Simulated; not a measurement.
# BPd2: what a guessed cell relaxes into

Where does this trial cell of BPd2 go when cell and atoms are let free?

Program: an electronic-structure code. Level of theory: DFT PBE, scalar-relativistic, plane waves, PAW. These are calculated values, not measurements.

## (1) The system as given

It takes space group P4/mmm (No. 123, tetragonal). The conventional cell has a = 2.786 Å, b = 2.786 Å, c = 8.299 Å, α = 90.00°, β = 90.00°, γ = 90.00°. B (site symmetry 4mm) is surrounded by 9 Pd at 2.37 to 2.75 Å. Around Pd (site symmetry 4mm) lie 4 B at 2.37 Å and 10 Pd at 2.44 to 2.89 Å. Around Pd (site symmetry 4/mmm) lie 8 B at 2.41 Å and 6 Pd at 2.71 to 2.79 Å. Pd (site symmetry 4/mmm) has 12 Pd at 2.44 to 2.79 Å and 2 B at 2.75 Å as nearest neighbours.

Structure file:

```xyz
6
Lattice="2.7862 0.0000 0.0000 0.0000 2.7862 0.0000 0.0000 0.0000 8.2988" Properties=species:S:1:pos:R:3 pbc="T T T"
B     1.3931    1.3931    2.7548
B     1.3931    1.3931    5.5440
Pd    0.0000    0.0000    6.8562
Pd    0.0000    0.0000    1.4426
Pd    0.0000    0.0000    4.1494
Pd    1.3931    1.3931    0.0000
```

The cell is invented: species swapped into a database cell of Fe2Si (P4/mmm, No. 123), with Pd on the Fe sites and B on the Si sites. Its size is a rough estimate.

## (2) A first look at the guess

Input file input.yaml:

```yaml
crystal:
  lattice:
    - [2.78615446, 0.0, 0.0]
    - [0.0, 2.78615446, 0.0]
    - [0.0, 0.0, 8.29880879]
  atoms:
    - { symbol: B, position: [0.5, 0.5, 0.331949] }
    - { symbol: B, position: [0.5, 0.5, 0.668051] }
    - { symbol: Pd, position: [0.0, 0.0, 0.82616597] }
    - { symbol: Pd, position: [0.0, 0.0, 0.17383403] }
    - { symbol: Pd, position: [0.0, 0.0, 0.5] }
    - { symbol: Pd, position: [0.5, 0.5, 0.0] }
basis:
  ecutwfc: 420
kpoints:
  mp_grid: { grid: [6, 6, 2] }
hamiltonian:
  xc: pbe
scf:
  occupations: { method: gaussian, width: 0.1 }
  lower_state_search: "off"
output:
  forces: true
  stress: true
  eigenvalues: true
```

On the command line:

```console
dft run input.yaml --threads 1 --pin off --max-ram 2560MiB --backend cpu --events-out ev --progress --plain --runs-dir out
```

The program printed, cut to the lines that bear on the results:

```text
[...]
SCF converged after 7 iterations
Free energy (F): -28198.918268 eV
[...]
E sigma→0 (E₀):  -28198.912454 eV
Entropy (-TS):   -0.011628 eV (-1.938 meV/atom)
Fermi energy:    22.165898 eV
[...]
--- Forces (eV/Å), atoms counted from 1 ---
  atom   1  B     -0.00000000     0.00000000    -0.45476013
  atom   2  B     -0.00000000     0.00000000     0.45476013
  atom   3  Pd     0.00000000     0.00000000    -6.82524743
  atom   4  Pd     0.00000000     0.00000000     6.82524743
  atom   5  Pd    -0.00000000     0.00000000     0.00000000
  atom   6  Pd     0.00000000     0.00000000     0.00000000
[...]
--- Stress (GPa, compression-positive) ---
       44.130800       0.000000       0.000000
        0.000000      44.130800       0.000000
        0.000000       0.000000      48.842666
  P = ⅓ Tr σ = 45.7014 GPa (457.014 kbar)
--- Band table (eV; the first three rows and the last of 20) ---
[...]
```

Run time: 3 s. Hardware: 1 thread of Arm Neoverse V1, shared host; peak memory 0.33 GiB.

From the probe: pressure 45.7 GPa, largest force 6.83 eV/Å, gap on this mesh none (metal). A guess like this is first relaxed loosely on the coarse mesh.

## (3) Rough relaxation on the coarse mesh

Edit input.yaml of step 2 so:

```diff
@@ -25 +25,6 @@
   eigenvalues: true
+relax:
+  adjacent_minimum: "off"
+  f_tol: 0.04
+  max_steps: 70
+  cell: { stress_tol: 0.4 }
```

On the command line:

```console
dft run input.yaml --threads 1 --pin off --max-ram 2560MiB --backend cpu --events-out ev --progress --plain --runs-dir out
```

The program printed:

```text
Warning: RAYON_NUM_THREADS=1 ignored (pool sized by the plan → 1); use --threads N
Engine: dft, aarch64-unknown-linux-gnu
Pseudopotentials: kind: paw
Pseudopotential: B, paw, valence charge 3, recommended cutoff 420 eV (normal), B.paw
Pseudopotential: Pd, paw, valence charge 18, recommended cutoff 420 eV (normal), Pd.paw
Functional definition: PBE
  parameter kappa = 0.804
  parameter beta = 0.06672455060314922
  exchange = pbe_x(kappa = kappa, mu = beta*pi^2/3)
  correlation = pbe_c(beta = beta)
Crystal: 6 atoms, lattice volume = 64.421 Å³
Basis set: ecut = 420 eV, 1287 PW (Γ), exchange–correlation on 40×40×120 points (8 copies of the dense FFT grid, shifted against one another)
Bands: 47, of which v1, the nominal top of the filled ones, is band 39 counted from 1 (38 counted from 0)
Symmetry: 16 space group operations
Space group: P4/mmm (ITA 123), of the structure as read, at distance tolerance 4.0e-5 Å
k-points: 20 of 72
Non-local potential: B, projectors of the file, l = 0: 2, l = 1: 2, l = 2: 1
Non-local potential: Pd, projectors of the file, l = 0: 2, l = 1: 2, l = 2: 2, l = 3: 1
PAW form: soft (Blöchl's): semilocal exchange-correlation on the pseudo side does not see the compensation charge
PAW one-centre angular grid: B, 110 points (default); XC on 64 Gauss nodes
PAW one-centre angular grid: Pd, 590 points (default); XC on 64 Gauss nodes
Initial density: superposition of atomic densities (neutral atoms: chi_scale 0, normalization atom), corrected by the library's trained network
Initial wavefunctions: pseudopotential atomic-orbital guess
Functional: x = pbe(κ = 0.804, μ = 0.2195149727645171), c = pbe(β = 0.06672455060314922)
SCF iter   1: F=—  HF=-28198.923711 eV  |F-HF|=—  |Δ(HF+E_count)|=         —  Δρ=8.14e-3  dr2=3.92e-2  ethr=1.77e-3  ⟨swp⟩=5.9  Hψ=3479  notcnv=0  defer=1
preconditioner: auto → Resta (q_TF=auto, 2.817 Å⁻¹)  ε∞=15.1  [insulator: Δε(μ)=0.149 eV  Ē_g=8.367 eV  σ=0.100 eV  W_gap=0.54  n_scr=26 (ndim 8)  ℏωp=31.4 eV  f_vac=0.000  D(μ)=2.31/eV (n_scr^D=18)  ε∞_Penn≈15.1]
SCF iter   2: F=—  HF=-28198.919916 eV  |F-HF|=—  |Δ(HF+E_count)|=   3.80e-3  Δρ=3.98e-3  dr2=1.27e-2  ethr=5.02e-5  ⟨swp⟩=1.1  Hψ=1103  notcnv=0  defer=1
SCF iter   3: F=—  HF=-28198.918328 eV  |F-HF|=—  |Δ(HF+E_count)|=   1.59e-3  Δρ=6.42e-4  dr2=8.48e-4  ethr=1.63e-5  ⟨swp⟩=1.4  Hψ=928  notcnv=0  defer=1
SCF iter   4: F=—  HF=-28198.918208 eV  |F-HF|=—  |Δ(HF+E_count)|=   1.19e-4  Δρ=1.99e-4  dr2=4.94e-5  ethr=1.09e-6  ⟨swp⟩=1.7  Hψ=1005  notcnv=0  defer=1
SCF iter   5: F=—  HF=-28198.918268 eV  |F-HF|=—  |Δ(HF+E_count)|=   5.99e-5  Δρ=4.25e-5  dr2=1.53e-6  ethr=6.33e-8  ⟨swp⟩=2.3  Hψ=1410  notcnv=0  defer=1
SCF iter   6: F=—  HF=-28198.918268 eV  |F-HF|=—  |Δ(HF+E_count)|=   2.07e-7  Δρ=1.48e-5  dr2=1.24e-7  ethr=1.96e-9  ⟨swp⟩=2.0  Hψ=1317  notcnv=0  defer=1
SCF iter   7: F=-28198.918268 eV  HF=-28198.918268 eV  |F-HF|=3.08e-9  |Δ(HF+E_count)|=   2.57e-8  Δρ=3.20e-6  dr2=6.52e-9  ethr=1.28e-10  ⟨swp⟩=8.2  Hψ=3173  notcnv=0
SCF 1 converged in 7 iterations: F = -28198.918268 eV  dr2 = 6.52e-9
relax step   1: F+E_penalty+E_count = -28198.91826792 eV  Δ(F+E_penalty+E_count) = +0.000e0 eV  max|allowed force component| = 6.825e0 eV/Å  Δτ_max = 0.0000 Å  P = +45.701 GPa  Ω = 64.421 Å³  (7 SCF iters, dr2 threshold 1.00e-7 eV, accepted)
Crystal: 6 atoms, lattice volume = 71.475 Å³
Basis set: ecut = 420 eV, 1393 PW (Γ), exchange–correlation on 40×40×120 points (8 copies of the dense FFT grid, shifted against one another)
Initial density: handed on by an earlier stage of this run
Initial wavefunctions: those handed on with the density
iter 1 solved again at ethr=1.37e-3 eV; its pass at ethr=3.10e-3 eV (dr2=1.07e0 eV) is discarded
SCF iter   1: F=—  HF=-28201.740905 eV  |F-HF|=—  |Δ(HF+E_count)|=         —  Δρ=3.23e-2  dr2=1.08e0  ethr=1.37e-3  ⟨swp⟩=1.3  Hψ=4191  notcnv=0
preconditioner: auto → Resta (q_TF=auto, 2.768 Å⁻¹)  ε∞=15.8  [insulator: Δε(μ)=0.164 eV  Ē_g=7.735 eV  σ=0.100 eV  W_gap=0.58  n_scr=26 (ndim 8)  ℏωp=29.8 eV  f_vac=0.000  D(μ)=2.26/eV (n_scr^D=18)  ε∞_Penn≈15.8]
SCF iter   2: F=—  HF=-28201.600354 eV  |F-HF|=—  |Δ(HF+E_count)|=   1.41e-1  Δρ=1.79e-2  dr2=3.46e-1  ethr=1.37e-3  ⟨swp⟩=2.0  Hψ=1084  notcnv=0
preconditioner: auto → Kerker (q_TF=auto, 2.768 Å⁻¹)  [metal: Δε(μ)=0.025 eV  Ē_g=7.684 eV  σ=0.100 eV  W_gap=0.14  n_scr=26 (ndim 8)  ℏωp=29.8 eV  f_vac=0.000  D(μ)=2.30/eV (n_scr^D=18)]
SCF iter   3: F=—  HF=-28201.541710 eV  |F-HF|=—  |Δ(HF+E_count)|=   5.86e-2  Δρ=2.31e-3  dr2=6.08e-3  ethr=4.44e-4  ⟨swp⟩=2.0  Hψ=1483  notcnv=0  defer=7
SCF iter   4: F=—  HF=-28201.541358 eV  |F-HF|=—  |Δ(HF+E_count)|=   3.52e-4  Δρ=8.83e-4  dr2=1.74e-3  ethr=7.80e-6  ⟨swp⟩=1.1  Hψ=1066  notcnv=0  defer=9
SCF iter   5: F=—  HF=-28201.541132 eV  |F-HF|=—  |Δ(HF+E_count)|=   2.26e-4  Δρ=3.26e-4  dr2=3.82e-4  ethr=2.22e-6  ⟨swp⟩=1.6  Hψ=1029  notcnv=0  defer=9
SCF iter   6: F=—  HF=-28201.541143 eV  |F-HF|=—  |Δ(HF+E_count)|=   1.17e-5  Δρ=1.36e-4  dr2=1.94e-5  ethr=4.89e-7  ⟨swp⟩=1.6  Hψ=1018  notcnv=0  defer=9
SCF iter   7: F=—  HF=-28201.541142 eV  |F-HF|=—  |Δ(HF+E_count)|=   1.36e-6  Δρ=3.37e-5  dr2=2.30e-6  ethr=2.48e-8  ⟨swp⟩=2.2  Hψ=1308  notcnv=0  defer=9
SCF iter   8: F=-28201.541142 eV  HF=-28201.541142 eV  |F-HF|=7.38e-8  |Δ(HF+E_count)|=   1.18e-7  Δρ=1.20e-5  dr2=1.01e-7  ethr=7.69e-10  ⟨swp⟩=7.3  Hψ=3264  notcnv=0
SCF 2 converged in 8 iterations: F = -28201.541142 eV  dr2 = 1.01e-7
relax step   2: F+E_penalty+E_count = -28201.54114165 eV  Δ(F+E_penalty+E_count) = -2.623e0 eV  max|allowed force component| = 1.923e0 eV/Å  Δτ_max = 0.1973 Å  P = +5.111 GPa  Ω = 71.475 Å³  energy of the carried Pulay correction = -6.470e-3 eV  (8 SCF iters, dr2 threshold 6.00e-7 eV, accepted)
Crystal: 6 atoms, lattice volume = 71.979 Å³
Basis set: ecut = 420 eV, 1419 PW (Γ), exchange–correlation on 40×40×120 points (8 copies of the dense FFT grid, shifted against one another)
iter 1 solved again at ethr=4.40e-4 eV; its pass at ethr=3.10e-3 eV (dr2=3.44e-1 eV) is discarded
SCF iter   1: F=—  HF=-28202.216854 eV  |F-HF|=—  |Δ(HF+E_count)|=         —  Δρ=1.91e-2  dr2=3.46e-1  ethr=4.40e-4  ⟨swp⟩=1.4  Hψ=4474  notcnv=0
preconditioner: auto → Kerker (q_TF=auto, 2.765 Å⁻¹)  [metal: Δε(μ)=0.012 eV  Ē_g=7.611 eV  σ=0.100 eV  W_gap=0.07  n_scr=26 (ndim 8)  ℏωp=29.7 eV  f_vac=0.000  D(μ)=5.81/eV (n_scr^D=74)]
SCF iter   2: F=—  HF=-28202.174945 eV  |F-HF|=—  |Δ(HF+E_count)|=   4.19e-2  Δρ=1.12e-2  dr2=1.47e-1  ethr=4.40e-4  ⟨swp⟩=1.0  Hψ=940  notcnv=0
SCF iter   3: F=—  HF=-28202.149860 eV  |F-HF|=—  |Δ(HF+E_count)|=   2.51e-2  Δρ=1.43e-3  dr2=2.77e-3  ethr=1.88e-4  ⟨swp⟩=2.0  Hψ=1400  notcnv=0
SCF iter   4: F=—  HF=-28202.149835 eV  |F-HF|=—  |Δ(HF+E_count)|=   2.54e-5  Δρ=4.93e-4  dr2=5.63e-4  ethr=3.56e-6  ⟨swp⟩=1.4  Hψ=969  notcnv=0
SCF iter   5: F=—  HF=-28202.149832 eV  |F-HF|=—  |Δ(HF+E_count)|=   2.86e-6  Δρ=2.02e-4  dr2=8.30e-5  ethr=7.22e-7  ⟨swp⟩=1.0  Hψ=934  notcnv=0
SCF iter   6: F=—  HF=-28202.149826 eV  |F-HF|=—  |Δ(HF+E_count)|=   5.50e-6  Δρ=7.48e-5  dr2=5.59e-6  ethr=1.06e-7  ⟨swp⟩=2.4  Hψ=1228  notcnv=0
SCF iter   7: F=-28202.149826 eV  HF=-28202.149826 eV  |F-HF|=1.10e-8  |Δ(HF+E_count)|=   1.75e-7  Δρ=1.97e-5  dr2=1.61e-7  ethr=7.69e-10  ⟨swp⟩=3.5  Hψ=3458  notcnv=0
SCF 3 converged in 7 iterations: F = -28202.149826 eV  dr2 = 1.61e-7
relax step   3: F+E_penalty+E_count = -28202.14982620 eV  Δ(F+E_penalty+E_count) = -6.087e-1 eV  max|allowed force component| = 7.433e-1 eV/Å  Δτ_max = 0.1112 Å  P = +2.107 GPa  Ω = 71.979 Å³  energy of the carried Pulay correction = -6.906e-3 eV  (7 SCF iters, dr2 threshold 6.00e-7 eV, accepted)
[... from here on, the SCF cycles and remarks between the steps are left out ...]
relax step   4: F+E_penalty+E_count = -28202.36435391 eV  Δ(F+E_penalty+E_count) = -2.145e-1 eV  max|allowed force component| = 2.574e-1 eV/Å  Δτ_max = 0.0800 Å  P = +2.889 GPa  Ω = 72.245 Å³  energy of the carried Pulay correction = -7.135e-3 eV  (7 SCF iters, dr2 threshold 6.00e-7 eV, accepted)
relax step   5: F+E_penalty+E_count = -28202.36624906 eV  Δ(F+E_penalty+E_count) = -1.895e-3 eV  max|allowed force component| = 2.589e-1 eV/Å  Δτ_max = 0.0335 Å  P = -1.937 GPa  Ω = 73.456 Å³  energy of the carried Pulay correction = -8.168e-3 eV  (6 SCF iters, dr2 threshold 6.00e-7 eV, accepted)
relax step   6: F+E_penalty+E_count = -28202.38098772 eV  Δ(F+E_penalty+E_count) = -1.474e-2 eV  max|allowed force component| = 4.362e-2 eV/Å  Δτ_max = 0.0128 Å  P = +0.354 GPa  Ω = 72.748 Å³  energy of the carried Pulay correction = -7.566e-3 eV  (6 SCF iters, dr2 threshold 6.00e-7 eV, accepted)
relax step   7: F+E_penalty+E_count = -28202.38126620 eV  Δ(F+E_penalty+E_count) = -2.785e-4 eV  max|allowed force component| = 1.326e-2 eV/Å  Δτ_max = 0.0065 Å  P = -0.160 GPa  Ω = 72.995 Å³  energy of the carried Pulay correction = -7.777e-3 eV  (6 SCF iters, dr2 threshold 4.63e-7 eV, accepted)
relax step   8: F+E_penalty+E_count = -28202.41479375 eV  Δ(F+E_penalty+E_count) = -3.353e-2 eV  max|allowed force component| = 1.285e-2 eV/Å  Δτ_max = 0.0000 Å  P = +0.652 GPa  Ω = 72.995 Å³  stress off target by 1.99e0 GPa  SCF on the basis re-selected at this cell (its energy is not comparable with the rows above)  (6 SCF iters)
relax step   9: F+E_penalty+E_count = -28202.41826066 eV  Δ(F+E_penalty+E_count) = -3.467e-3 eV  max|allowed force component| = 4.304e-3 eV/Å  Δτ_max = 0.0052 Å  P = +0.179 GPa  Ω = 73.193 Å³  energy of the carried Pulay correction = -1.393e-4 eV  (6 SCF iters, dr2 threshold 6.00e-7 eV, accepted)
relax step  10: F+E_penalty+E_count = -28202.41838656 eV  Δ(F+E_penalty+E_count) = -1.259e-4 eV  max|allowed force component| = 3.520e-4 eV/Å  Δτ_max = 0.0006 Å  P = +0.007 GPa  Ω = 73.267 Å³  energy of the carried Pulay correction = -1.929e-4 eV  (6 SCF iters, dr2 threshold 5.26e-7 eV, accepted)
iter 1 solved again at ethr=1.58e-8 eV; its pass at ethr=3.10e-3 eV (dr2=1.23e-5 eV) is discarded
SCF iter   1: F=—  HF=-28202.418524 eV  |F-HF|=—  |Δ(HF+E_count)|=         —  Δρ=6.43e-5  dr2=1.20e-7  ethr=1.58e-8  ⟨swp⟩=3.6  Hψ=5898  notcnv=0
preconditioner: auto → Kerker (q_TF=auto, 2.757 Å⁻¹)  [metal: Δε(μ)=0.032 eV  Ē_g=7.674 eV  σ=0.100 eV  W_gap=0.18  n_scr=28 (ndim 8)  ℏωp=29.4 eV  f_vac=0.000  D(μ)=4.69/eV (n_scr^D=50)]
SCF iter   2: F=—  HF=-28202.418526 eV  |F-HF|=—  |Δ(HF+E_count)|=   1.27e-6  Δρ=3.25e-5  dr2=2.84e-8  ethr=1.54e-10  ⟨swp⟩=2.4  Hψ=1608  notcnv=0
iter 3 did not close the SCF: its close was put off for the readings that it lacked (scf_convergence_deferred on its scf_iter line)
SCF iter   3: F=-28202.418527 eV  HF=-28202.418527 eV  |F-HF|=3.03e-9  |Δ(HF+E_count)|=   1.85e-6  Δρ=1.68e-6  dr2=7.37e-10  ethr=3.64e-11  ⟨swp⟩=2.0  Hψ=1382  notcnv=0
iter 4 did not close the SCF: its close was put off for the readings that it lacked (scf_convergence_deferred on its scf_iter line)
SCF iter   4: F=-28202.418527 eV  HF=-28202.418527 eV  |F-HF|=2.04e-10  |Δ(HF+E_count)|=   3.49e-9  Δρ=3.22e-7  dr2=2.53e-10  ethr=1.00e-12  ⟨swp⟩=1.2  Hψ=950  notcnv=0
iter 5 did not close the SCF: its close was put off for the readings that it lacked (scf_convergence_deferred on its scf_iter line)
SCF iter   5: F=-28202.418527 eV  HF=-28202.418527 eV  |F-HF|=3.64e-11  |Δ(HF+E_count)|=  1.46e-11  Δρ=1.04e-7  dr2=5.25e-11  ethr=1.00e-12  ⟨swp⟩=1.0  Hψ=940  notcnv=0
iter 6 did not close the SCF: its close was put off for the readings that it lacked (scf_convergence_deferred on its scf_iter line)
SCF iter   6: F=-28202.418527 eV  HF=-28202.418527 eV  |F-HF|=0.00e0  |Δ(HF+E_count)|=  7.28e-12  Δρ=5.81e-8  dr2=1.74e-12  ethr=1.00e-12  ⟨swp⟩=1.0  Hψ=940  notcnv=0
SCF iter   7: F=-28202.418527 eV  HF=-28202.418527 eV  |F-HF|=7.28e-12  |Δ(HF+E_count)|=    0.00e0  Δρ=1.44e-8  dr2=2.56e-13  ethr=1.00e-12  ⟨swp⟩=1.0  Hψ=1960  notcnv=0
SCF 11 converged in 7 iterations: F = -28202.418527 eV  dr2 = 2.56e-13
relax step  11: F+E_penalty+E_count = -28202.41852749 eV  Δ(F+E_penalty+E_count) = -1.409e-4 eV  max|allowed force component| = 3.479e-4 eV/Å  Δτ_max = 0.0000 Å  P = +0.002 GPa  Ω = 73.267 Å³  stress off target by 3.58e-2 GPa  SCF on the basis re-selected at this cell (its energy is not comparable with the rows above)  (7 SCF iters)
basis re-selected at this cell: Δ(F+E_penalty+E_count) = -1.409e-4 eV, ΔP = -0.005 GPa vs the last step (what re-selecting the basis moved, of the pressure what is left beyond the Pulay correction that the steps carried, after the strain that the cell walked since its last selection, with what the two solves' SCF thresholds leave and, on support functions, any second-order correction that the steps lacked; it is no measure of the basis error at this ecutwfc). This SCF's stress stands 3.58e-2 GPa from its target on what of the cell is left free (relax.cell.stress_tol is 4.00e-1 GPa) and its largest allowed force component is 3.48e-4 eV/Å (relax.f_tol is 4.00e-2 eV/Å): within both
SCF converged after 7 iterations
Free energy (F): -28202.418527 eV
Harris-Foulkes:  -28202.418527 eV  (|F-HF|=7.28e-12)
Internal energy: -28202.395098 eV  (E = F + TS)
E sigma→0 (E₀):  -28202.406813 eV
Entropy (-TS):   -0.023430 eV (-3.905 meV/atom)
Fermi energy:    18.761406 eV
--- Per-component energies (eV) ---
  E_band       = -617.012190
  E_kinetic    = 2141.922270
  E_local      = -7893.486312  (includes V_loc(G=0)·N_el)
  E_nonlocal   = 889.666625
  E_hartree    = 3243.926589
  E_xc         = -738.011942
  E_vxc        = -921.916575  (∫ρ·V_xc dr)
  E_paw        = -15156.718757  (= ΣΔE_a)
  E_vpaw       = -1321.052168  (= ΣTr[D̂ρ^β])
  E_aug_tail   = 0.000810  (compensation charges beyond the density's cutoff)
  E_ewald      = -10689.694380
  E_smearing   = -0.023430  (= −TS)
  E_closure    = -0.000000  (closes the sum)
  Σ components = -28202.418527   (vs F -28202.418527, Δ=0.00e0)
--- Forces (eV/Å), atoms counted from 1 ---
  atom   1  B      0.00000000     0.00000000    -0.00034792
  atom   2  B      0.00000000     0.00000000     0.00034792
  atom   3  Pd     0.00000000     0.00000000     0.00029925
  atom   4  Pd     0.00000000     0.00000000    -0.00029925
  atom   5  Pd     0.00000000    -0.00000000     0.00000000
  atom   6  Pd     0.00000000     0.00000000     0.00000000
  max |Σ_I F_I| component: 1.90e-29 eV/Å
--- Stress (GPa, compression-positive) ---
       -0.015213       0.000000       0.000000
        0.000000      -0.015213       0.000000
        0.000000       0.000000       0.035837
  P = ⅓ Tr σ = 0.0018 GPa (0.018 kbar)
--- Band table (eV; the first three rows and the last of 20) ---
  k-point 0: bands = ["-66.6197", "-66.6182", "-66.5395", "-65.1676", "-32.4327", "-32.2809", "-32.2809", "-32.2798", "-32.2797", "-32.2797", "-32.1993", "-32.1335", "-32.1335", "-30.9246", "-30.7860", "-30.7860", "7.2955", "8.4014", "11.1667", "12.9330", "13.0362", "13.1041", "13.2707", "13.6273", "13.7086", "14.7021", "14.7021", "15.0681", "15.4589", "15.4589", "16.3215", "16.3215", "16.3270", "16.4760", "16.5228", "16.8463", "17.1200", "17.7806", "17.7806", "18.2788", "19.7870", "22.0892", "22.3795", "22.3795", "23.5807", "23.5807", "28.0552"]
  k-point 1: bands = ["-66.6195", "-66.6183", "-66.5395", "-65.1676", "-32.4311", "-32.2850", "-32.2804", "-32.2804", "-32.2802", "-32.2802", "-32.1956", "-32.1335", "-32.1335", "-30.9246", "-30.7860", "-30.7860", "7.3465", "8.2850", "11.4008", "12.9213", "13.1309", "13.1360", "13.2138", "13.3125", "13.6729", "14.7672", "14.7672", "15.0621", "15.2732", "15.2732", "16.2803", "16.4925", "16.5044", "16.5637", "16.5637", "16.8484", "17.2813", "17.6294", "17.6294", "18.2787", "20.7155", "20.9278", "22.5457", "22.5457", "23.4257", "23.4257", "28.9054"]
  k-point 2: bands = ["-66.6153", "-66.6139", "-66.5353", "-65.1634", "-32.4263", "-32.3349", "-32.3344", "-32.2760", "-32.2751", "-32.2749", "-32.1937", "-32.1859", "-32.1292", "-30.9202", "-30.8373", "-30.7820", "7.7901", "8.7731", "11.7586", "12.9818", "13.1300", "13.1942", "13.6081", "13.7445", "14.1098", "14.5589", "14.8481", "15.0493", "15.3799", "15.4794", "15.7908", "15.9199", "16.1140", "16.4566", "16.4614", "16.5007", "16.7596", "17.8895", "17.9785", "18.5750", "19.8579", "21.2181", "22.2163", "23.0893", "23.1932", "23.8434", "27.7049"]
  k-point 19: bands = ["-66.5848", "-66.5836", "-66.5057", "-65.1339", "-32.4700", "-32.4700", "-32.4698", "-32.4698", "-32.3842", "-32.3185", "-32.3185", "-32.2370", "-32.1590", "-30.9698", "-30.9698", "-30.8914", "10.4341", "10.6775", "11.8239", "11.8239", "12.1347", "12.6009", "12.6009", "13.9432", "14.2073", "15.3222", "15.3222", "15.3956", "15.3956", "16.6451", "17.1828", "17.4758", "17.6841", "17.6937", "17.8494", "18.5378", "19.1319", "19.2868", "19.2868", "19.4549", "19.4549", "20.3582", "24.0944", "24.1711", "24.8442", "24.9395", "25.0884"]
--- Relaxed structure (9 steps of the walk, 9 accepted, 2 SCFs on fresh bases) ---
  F+E_penalty+E_count = -28202.41852749 eV   max|allowed force component| = 3.479e-4 eV/Å   (the final SCF, on the basis selected at the relaxed cell)
  cell:  # Å, volume = 73.2674 Å³
    - [2.76703263023451, 7.696704400109629e-34, 0.0]
    - [1.5728048121963156e-33, 2.76703263023451, 0.0]
    - [0.0, 0.0, 9.56934638027757]
  atoms:
    - { symbol: B, position: [0.5, 0.5, 0.3344324054505267] }
    - { symbol: B, position: [0.5, 0.5, 0.6655675945494732] }
    - { symbol: Pd, position: [-6.0952430182350816e-34, 5.472397748208697e-35, 0.778596539388239] }
    - { symbol: Pd, position: [-5.803621822442381e-34, 6.390464475704235e-35, 0.2214034606117609] }
    - { symbol: Pd, position: [5.213178907504073e-34, -2.3473706130474147e-34, 0.5] }
    - { symbol: Pd, position: [0.5, 0.5, 0.0] }
```

Run time: 37 s. Hardware: 1 thread of Arm Neoverse V1, shared host; peak memory 0.36 GiB.

Relaxation path:

```csv
step,E - E(step 1) (eV/cell),largest force component (eV/Å),pressure (GPa),volume (Å³)
1,0.0000,6.8253,45.70,64.42
2,-2.6229,1.9226,5.11,71.48
3,-3.2316,0.7433,2.11,71.98
4,-3.4461,0.2574,2.89,72.24
5,-3.4480,0.2589,-1.94,73.46
6,-3.4627,0.0436,0.35,72.75
7,-3.4630,0.0133,-0.16,72.99
8,-3.4965,0.0129,0.65,72.99
9,-3.5000,0.0043,0.18,73.19
10,-3.5001,0.0004,0.01,73.27
11,-3.5003,0.0003,0.00,73.27
```

Step 1 is the start. Steps 8, 11 each repeat the geometry before them on a plane-wave basis chosen anew, so the energy can jump there without any move.

|  | before | after | change |
| --- | --- | --- | --- |
| a (Å) | 2.786 | 2.767 | -0.7 % |
| b (Å) | 2.786 | 2.767 | -0.7 % |
| c (Å) | 8.299 | 9.569 | +15.3 % |
| volume (Å³/atom) | 10.74 | 12.21 | +13.7 % |
| shortest distance (Å) | 2.367 | 2.236 | -5.6 % |
| space group (0.01 Å) | P4/mmm | P4/mmm | same |

Forces and stress were held to the start's 16 operations: a distortion of lower symmetry was not tested.

(Continued in part 2 of 2.)
